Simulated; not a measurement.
# YbMg2Bi2 (P-3m1): response to moved atoms and strain

How does YbMg2Bi2 (P-3m1) push back when it is distorted? Each run changes the relaxed cell in one way.

Program: an electronic-structure code. Level of theory: DFT PBE, scalar-relativistic, plane waves, PAW. These are calculated values, not measurements.

### 1 Starting point

It takes space group P-3m1 (No. 164, trigonal). Conventional cell: a = 4.794 Å, b = 4.794 Å, c = 7.645 Å, α = 90.00°, β = 90.00°, γ = 120.00°. Around Yb (site symmetry -3m) lie 6 Bi at 3.31 Å. Around Mg (site symmetry 3m) lie 4 Bi at 2.95 to 3.01 Å. Bi (site symmetry 3m) has 4 Mg at 2.95 to 3.01 Å and 3 Yb at 3.31 Å in its first shell of neighbours.

Coordinates:

```cif
data_structure
_symmetry_space_group_name_H-M 'P-3m1'
_symmetry_Int_Tables_number 164
_cell_length_a 4.7939
_cell_length_b 4.7939
_cell_length_c 7.6446
_cell_angle_alpha 90.000
_cell_angle_beta 90.000
_cell_angle_gamma 120.000
_cell_volume 152.15
loop_
_atom_site_label
_atom_site_type_symbol
_atom_site_symmetry_multiplicity
_atom_site_Wyckoff_symbol
_atom_site_fract_x
_atom_site_fract_y
_atom_site_fract_z
_atom_site_occupancy
Yb1 Yb 1 a 0.00000 0.00000 0.00000 1
Mg1 Mg 2 d 0.66667 0.33333 0.63056 1
Bi1 Bi 2 d 0.66667 0.33333 0.23722 1
```

An earlier run at PBE left this cell at 30.429 Å³/atom and 0.00 GPa (8×8×4 mesh).

The changes: atom 4 (Bi) moved 0.12 Å along x; atom 4 (Bi) moved 0.2 Å along y; strain e1 = +0.03, atoms carried along; strain e5 = -0.01, atoms carried along; all atoms moved at random (σ = 0.1 Å), cell strained at random (1 %); all atoms moved at random (σ = 0.03 Å), cell strained at random (1 %).

### 2 Atom 4 (Bi) moved 0.12 Å along x

input.yaml

```yaml
crystal:
  lattice:
    - [4.7938625075, 0.0, 0.0]
    - [-2.3969312537, 4.1516067137, 0.0]
    - [0.0, 0.0, 7.6446306212]
  atoms:
    - { symbol: Yb, position: [0.0, 0.0, 0.0] }
    - { symbol: Mg, position: [0.6666666667, 0.3333333333, 0.6305613224] }
    - { symbol: Mg, position: [0.3333333333, 0.6666666667, 0.3694386776] }
    - { symbol: Bi, position: [0.6916986737, 0.3333333333, 0.2372162239] }
    - { symbol: Bi, position: [0.3333333333, 0.6666666667, 0.7627837761] }
basis:
  ecutwfc: 420
  ecutrho_ratio: 4
kpoints:
  mp_grid: { grid: [8, 8, 4] }
hamiltonian:
  xc: pbe
scf:
  occupations: { method: gaussian, width: 0.05 }
output:
  forces: true
  stress: true
  eigenvalues: true
  write_density: true
  write_potential: true
  elf: true
  volumetric_format: npy
```

The run is started by

```
> dft run input.yaml --threads 4 --pin off --max-ram 7168MiB --backend cpu --events-out ev --progress --plain --runs-dir out
```

Output, shortened:

```text
Warning: RAYON_NUM_THREADS=4 ignored (pool sized by the plan → 4); use --threads N
[...]
Pseudopotentials: kind: paw
Pseudopotential: Yb, paw, valence charge 24, recommended cutoff 420 eV (normal), Yb.paw
Pseudopotential: Mg, paw, valence charge 10, recommended cutoff 420 eV (normal), Mg.paw
Pseudopotential: Bi, paw, valence charge 15, recommended cutoff 420 eV (normal), Bi.paw
Functional definition: PBE
[...]
Crystal: 5 atoms, lattice volume = 152.145 Å³
Basis set: ecut = 420 eV, 2929 PW (Γ), exchange–correlation on 72×72×108 points (8 copies of the dense FFT grid, shifted against one another)
Bands: 45, of which v1, the nominal top of the filled ones, is band 37 counted from 1 (36 counted from 0)
Symmetry: 1 space group operations
Space group: P1 (ITA 1), of the structure as read, at distance tolerance 5.3e-5 Å
k-points: 132 of 256 (time reversal used)
[...]
SCF iter   1: F=—  HF=-42438.210571 eV  |F-HF|=—  |Δ(HF+E_count)|=         —  Δρ=8.64e-3  dr2=1.29e-1  ethr=1.77e-3  ⟨swp⟩=8.2  Hψ=27785  notcnv=0  defer=9
[...]
SCF iter  13: F=-42438.180940 eV  HF=-42438.180940 eV  |F-HF|=7.96e-8  |Δ(HF+E_count)|=   4.63e-7  Δρ=7.74e-6  dr2=8.61e-8  ethr=1.35e-10  ⟨swp⟩=16.8  Hψ=60797  notcnv=0
[...]
SCF converged after 13 iterations
Free energy (F): -42438.180940 eV
[...]
E sigma→0 (E₀):  -42438.180411 eV
Entropy (-TS):   -0.001059 eV (-0.212 meV/atom)
Fermi energy:    9.066132 eV
[...]
--- Forces (eV/Å), atoms counted from 1 ---
  atom   1  Yb     0.12585114    -0.01840434    -0.02079377
  atom   2  Mg     0.01324903    -0.00005595    -0.00706519
  atom   3  Mg     0.32924302     0.04636955     0.03301269
  atom   4  Bi    -0.50573962    -0.02838815    -0.00517216
  atom   5  Bi     0.03736994     0.00047707     0.00001686
[...]
--- Stress (GPa, compression-positive) ---
        0.148091       0.243557       0.134107
        0.243557       0.063538       0.088570
        0.134107       0.088570       0.051912
  P = ⅓ Tr σ = 0.0878 GPa (0.878 kbar)
--- Band table (eV; the first three rows and the last of 132) ---
[...]
```

It took 39 s on 4 threads of Arm Neoverse V2, shared host; peak memory 0.9 GiB.

Read off: volume 30.429 Å³/atom, pressure 0.09 GPa, no gap.

Forces on the atoms, as numbers:

```tsv
atom	x (eV/Å)	y (eV/Å)	z (eV/Å)
Yb1	0.126	-0.018	-0.021
Mg2	0.013	0.000	-0.007
Mg3	0.329	0.046	0.033
Bi4	-0.506	-0.028	-0.005
Bi5	0.037	0.000	0.000
```

Density in a lattice plane of the grid's cell (edges 4.79 and 7.64 Å, at 0.333 of the third edge), which holds Mg and Bi.

Ten even steps from '0' (0.03 e/Å³) to '9' (22.45 e/Å³):
```
0000000000000000
0000000000000000
0000000000000000
0000000000000000
0000000000000000
0000000000110000
0000000001893000
0000000001672000
0000000000000000
0000000000000000
0000000000000000
0000000000000000
0000000000000000
0000000000121000
0000000001232100
0000000001222100
0000000000111000
0000000000000000
0000000000000000
0000000000000000
```
Columns run along the first of these edges and rows up along the second, over one cell in 16 and 20 even steps from the bottom left corner. Atoms in the plane (fractional): Mg at (0.67, 0.63), Bi at (0.69, 0.24).

ELF in the same plane.

Values, 12 rows by 8 columns:
```
0.16 0.17 0.17 0.17 0.11 0.08 0.09 0.13
0.50 0.54 0.54 0.47 0.28 0.14 0.17 0.35
0.58 0.53 0.54 0.57 0.22 0.04 0.04 0.43
0.55 0.49 0.51 0.53 0.07 0.36 0.44 0.07
0.35 0.37 0.39 0.34 0.05 0.40 0.41 0.05
0.24 0.19 0.20 0.27 0.29 0.14 0.18 0.34
0.42 0.16 0.17 0.42 0.58 0.57 0.56 0.56
0.59 0.28 0.26 0.56 0.44 0.40 0.39 0.44
0.59 0.35 0.31 0.57 0.44 0.06 0.05 0.44
0.55 0.20 0.19 0.54 0.46 0.28 0.26 0.45
0.21 0.04 0.04 0.25 0.55 0.49 0.49 0.54
0.06 0.05 0.05 0.06 0.21 0.34 0.34 0.18
```
Columns run along the first of these edges and rows up along the second, over one cell in 8 and 12 even steps from the bottom left corner. Atoms in the plane (fractional): Mg at (0.67, 0.63), Bi at (0.69, 0.24).

Both are smooth fields of the valence electrons: close to the nuclei they are not physical.

The highest ELF values outside the cores: 0.66 on the Mg–Bi line, 1.4 Å from Mg; 0.57 beside Bi, off the lines to its neighbours, 1.4 Å from Bi; 0.56 on the Bi–Yb line, 1.4 Å from Bi.

### 3 Atom 4 (Bi) moved 0.2 Å along y

Changes to input.yaml since step 2:

```diff
@@ -9,3 +9,3 @@
     - { symbol: Mg, position: [0.3333333333, 0.6666666667, 0.3694386776] }
-    - { symbol: Bi, position: [0.6916986737, 0.3333333333, 0.2372162239] }
+    - { symbol: Bi, position: [0.6907537267, 0.3815074533, 0.2372162239] }
     - { symbol: Bi, position: [0.3333333333, 0.6666666667, 0.7627837761] }
@@ -24,5 +24 @@
   eigenvalues: true
-  write_density: true
-  write_potential: true
-  elf: true
-  volumetric_format: npy
```

The run is started by

```
> dft run input.yaml --threads 4 --pin off --max-ram 7168MiB --backend cpu --events-out ev --progress --plain --runs-dir out
```

Output, shortened:

```text
Warning: RAYON_NUM_THREADS=4 ignored (pool sized by the plan → 4); use --threads N
[...]
Pseudopotentials: kind: paw
Pseudopotential: Yb, paw, valence charge 24, recommended cutoff 420 eV (normal), Yb.paw
Pseudopotential: Mg, paw, valence charge 10, recommended cutoff 420 eV (normal), Mg.paw
Pseudopotential: Bi, paw, valence charge 15, recommended cutoff 420 eV (normal), Bi.paw
Functional definition: PBE
[...]
Crystal: 5 atoms, lattice volume = 152.145 Å³
Basis set: ecut = 420 eV, 2929 PW (Γ), exchange–correlation on 72×72×108 points (8 copies of the dense FFT grid, shifted against one another)
Bands: 45, of which v1, the nominal top of the filled ones, is band 37 counted from 1 (36 counted from 0)
Symmetry: 2 space group operations
Space group: Cm (ITA 8), of the structure as read, at distance tolerance 5.3e-5 Å
k-points: 78 of 256 (time reversal used)
[...]
SCF iter   1: F=—  HF=-42438.161219 eV  |F-HF|=—  |Δ(HF+E_count)|=         —  Δρ=8.60e-3  dr2=1.28e-1  ethr=1.77e-3  ⟨swp⟩=8.2  Hψ=16481  notcnv=0  defer=5
[...]
SCF iter  14: F=-42438.131823 eV  HF=-42438.131823 eV  |F-HF|=4.02e-8  |Δ(HF+E_count)|=   1.44e-7  Δρ=4.87e-6  dr2=5.21e-8  ethr=1.35e-10  ⟨swp⟩=13.4  Hψ=24517  notcnv=0
[...]
SCF converged after 14 iterations
Free energy (F): -42438.131823 eV
[...]
E sigma→0 (E₀):  -42438.131316 eV
Entropy (-TS):   -0.001014 eV (-0.203 meV/atom)
Fermi energy:    9.070737 eV
[...]
--- Forces (eV/Å), atoms counted from 1 ---
  atom   1  Yb     0.00000000     0.26504072    -0.06770820
  atom   2  Mg     0.00000000     0.02268020    -0.01459603
  atom   3  Mg     0.00000000     0.42904835     0.07391255
  atom   4  Bi    -0.00000000    -0.77742912     0.00959106
  atom   5  Bi     0.00000000     0.06066843    -0.00119548
[...]
--- Stress (GPa, compression-positive) ---
        0.572428      -0.000000      -0.000000
       -0.000000      -0.022626      -0.021005
       -0.000000      -0.021004       0.171914
  P = ⅓ Tr σ = 0.2406 GPa (2.406 kbar)
--- Band table (eV; the first three rows and the last of 78) ---
[...]
```

It took 19 s on 4 threads of Arm Neoverse V2, shared host; peak memory 0.71 GiB.

Result: volume 30.429 Å³/atom, pressure 0.24 GPa, no gap.

Forces on the atoms, as numbers:

```tsv
atom	x (eV/Å)	y (eV/Å)	z (eV/Å)
Yb1	0.000	0.265	-0.068
Mg2	0.000	0.023	-0.015
Mg3	0.000	0.429	0.074
Bi4	0.000	-0.777	0.010
Bi5	0.000	0.061	-0.001
```

### 4 Strain e1 = +0.03, atoms carried along

Changes to input.yaml since step 3:

```diff
@@ -2,4 +2,4 @@
   lattice:
-    - [4.7938625075, 0.0, 0.0]
-    - [-2.3969312537, 4.1516067137, 0.0]
+    - [4.9376783827, 0.0, 0.0]
+    - [-2.4688391913, 4.1516067137, 0.0]
     - [0.0, 0.0, 7.6446306212]
@@ -9,3 +9,3 @@
     - { symbol: Mg, position: [0.3333333333, 0.6666666667, 0.3694386776] }
-    - { symbol: Bi, position: [0.6907537267, 0.3815074533, 0.2372162239] }
+    - { symbol: Bi, position: [0.6666666667, 0.3333333333, 0.2372162239] }
     - { symbol: Bi, position: [0.3333333333, 0.6666666667, 0.7627837761] }
```

The run is started by

```
> dft run input.yaml --threads 4 --pin off --max-ram 7168MiB --backend cpu --events-out ev --progress --plain --runs-dir out
```

Output, shortened:

```text
Warning: RAYON_NUM_THREADS=4 ignored (pool sized by the plan → 4); use --threads N
[...]
Pseudopotentials: kind: paw
Pseudopotential: Yb, paw, valence charge 24, recommended cutoff 420 eV (normal), Yb.paw
Pseudopotential: Mg, paw, valence charge 10, recommended cutoff 420 eV (normal), Mg.paw
Pseudopotential: Bi, paw, valence charge 15, recommended cutoff 420 eV (normal), Bi.paw
Functional definition: PBE
[...]
Crystal: 5 atoms, lattice volume = 156.710 Å³
Basis set: ecut = 420 eV, 3033 PW (Γ), exchange–correlation on 72×72×108 points (8 copies of the dense FFT grid, shifted against one another)
Bands: 45, of which v1, the nominal top of the filled ones, is band 37 counted from 1 (36 counted from 0)
Symmetry: 4 space group operations
Space group: C2/m (ITA 12), of the structure as read, at distance tolerance 5.4e-5 Å
k-points: 78 of 256
[...]
SCF iter   1: F=—  HF=-42438.212192 eV  |F-HF|=—  |Δ(HF+E_count)|=         —  Δρ=8.26e-3  dr2=1.24e-1  ethr=1.77e-3  ⟨swp⟩=8.0  Hψ=16240  notcnv=0  defer=6
[...]
SCF iter  15: F=-42438.182387 eV  HF=-42438.182387 eV  |F-HF|=1.78e-8  |Δ(HF+E_count)|=   7.51e-9  Δρ=2.63e-6  dr2=1.06e-8  ethr=1.35e-10  ⟨swp⟩=12.2  Hψ=20592  notcnv=0
[...]
SCF converged after 15 iterations
Free energy (F): -42438.182387 eV
[...]
E sigma→0 (E₀):  -42438.181769 eV
Entropy (-TS):   -0.001236 eV (-0.247 meV/atom)
Fermi energy:    8.698166 eV
[...]
--- Forces (eV/Å), atoms counted from 1 ---
  atom   1  Yb    -0.00000000     0.00000000     0.00000000
  atom   2  Mg     0.00000000     0.07898805     0.02595699
  atom   3  Mg    -0.00000000    -0.07898805    -0.02595699
  atom   4  Bi     0.00000000     0.04843309     0.00428279
  atom   5  Bi    -0.00000000    -0.04843309    -0.00428279
[...]
--- Stress (GPa, compression-positive) ---
       -1.940693       0.000000      -0.000000
        0.000000      -0.597729      -0.173288
       -0.000000      -0.173288      -0.515131
  P = ⅓ Tr σ = -1.0179 GPa (-10.179 kbar)
--- Band table (eV; the first three rows and the last of 78) ---
[...]
```

Run time: 12 s. Hardware: 4 threads of Arm Neoverse V2, shared host; peak memory 0.75 GiB.

Result: volume 31.342 Å³/atom, pressure -1.02 GPa, no gap.

Forces on the atoms, as numbers:

```tsv
atom	x (eV/Å)	y (eV/Å)	z (eV/Å)
Mg2	0.000	0.079	0.026
Mg3	0.000	-0.079	-0.026
Bi4	0.000	0.048	0.004
Bi5	0.000	-0.048	-0.004
```

(Continued in part 2 of 2.)
